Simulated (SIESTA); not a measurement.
# MgSi: relaxation of cell and atoms with PBE

MgSi:

```
Si Mg
1.0
     2.90839    0.00000    0.00000
     0.00000    2.90839    0.00000
     0.00000    0.00000    4.10343
Si Mg
1 1
Direct
  0.50000 0.50000 0.50000
  0.00000 0.00000 0.00000
```

The cell comes from a database or a generator and needn't be the stable form of this composition.

```json
{
 "Program": "SIESTA 5.4.2",
 "Task": "relaxation of cell and atoms",
 "Functional": "PBE",
 "Potentials or basis": "PseudoDojo 0.4 standard (PBE files)",
 "Basis": "DZP (energy shift 0.003 Ry; two zetas on semicore shells)",
 "Grid cutoff": "800 Ry",
 "Energy shift": "0.003 Ry",
 "k mesh": "9 × 9 × 7",
 "Occupations": "fermi-dirac, width 0.05 eV",
 "Spin": "no spin polarisation",
 "Target pressure": "5 GPa",
 "optimiser": "CG",
 "force tolerance": "0.02 eV/Å"
}
```

The relaxed volume is 16.90 Å³/atom and the relaxed cell is a = 2.951 Å, b = 2.951 Å, c = 3.880 Å, α = 90.00°, β = 90.00°, γ = 90.00°. The space group after relaxing (to 0.05 Å) is P4/mmm (No. 123). The energy change on relaxing (the enthalpy is what falls) is -5.7 meV/atom. The ionic steps are 12. The pressure after relaxing is 5.0 GPa and the band gap on the k mesh is none (metal or under the smearing width). The hirshfeld charges are Si -0.17; Mg +0.17 e. The voronoi charges are Si -0.24; Mg +0.24 e.

Stress tensor (GPa, compression positive):
```
5.03 0.00 0.00
0.00 5.03 0.00
0.00 0.00 4.92
```

Step by step:
```tsv
step	energy change (eV)	largest force (eV/Å)	pressure (GPa)	volume (Å³)
1	0.0000	0.0000	2.50	34.71
2	-0.0032	0.0000	4.02	33.98
3	0.0112	0.0000	5.82	33.25
4	0.0409	0.0000	8.01	32.52
5	0.0128	0.0000	5.97	33.20
6	-0.0227	0.0000	4.09	34.21
7	-0.0139	0.0000	4.57	33.93
8	-0.0015	0.0000	5.63	33.66
9	-0.0130	0.0000	4.85	33.86
10	-0.0027	0.0000	5.53	33.55
11	-0.0118	0.0000	4.94	33.82
12	-0.0113	0.0000	5.00	33.80
```

Final structure:
```
Si Mg
1.0
     2.95134    0.00000    0.00000
     0.00000    2.95134    0.00000
     0.00000    0.00000    3.88043
Si Mg
1 1
Cartesian
  1.4757 1.4757 1.9402
  0.0000 0.0000 0.0000
```

It took 8.8 min on 1 thread of AMD EPYC 7R32 (Zen 2), on a shared host, peak memory 0.41 GiB.

Caveat: Mulliken charges of long-ranged orbitals can have an unphysical sign; the basis of atomic orbitals isn't converged, which shifts pressures, moduli and gaps.
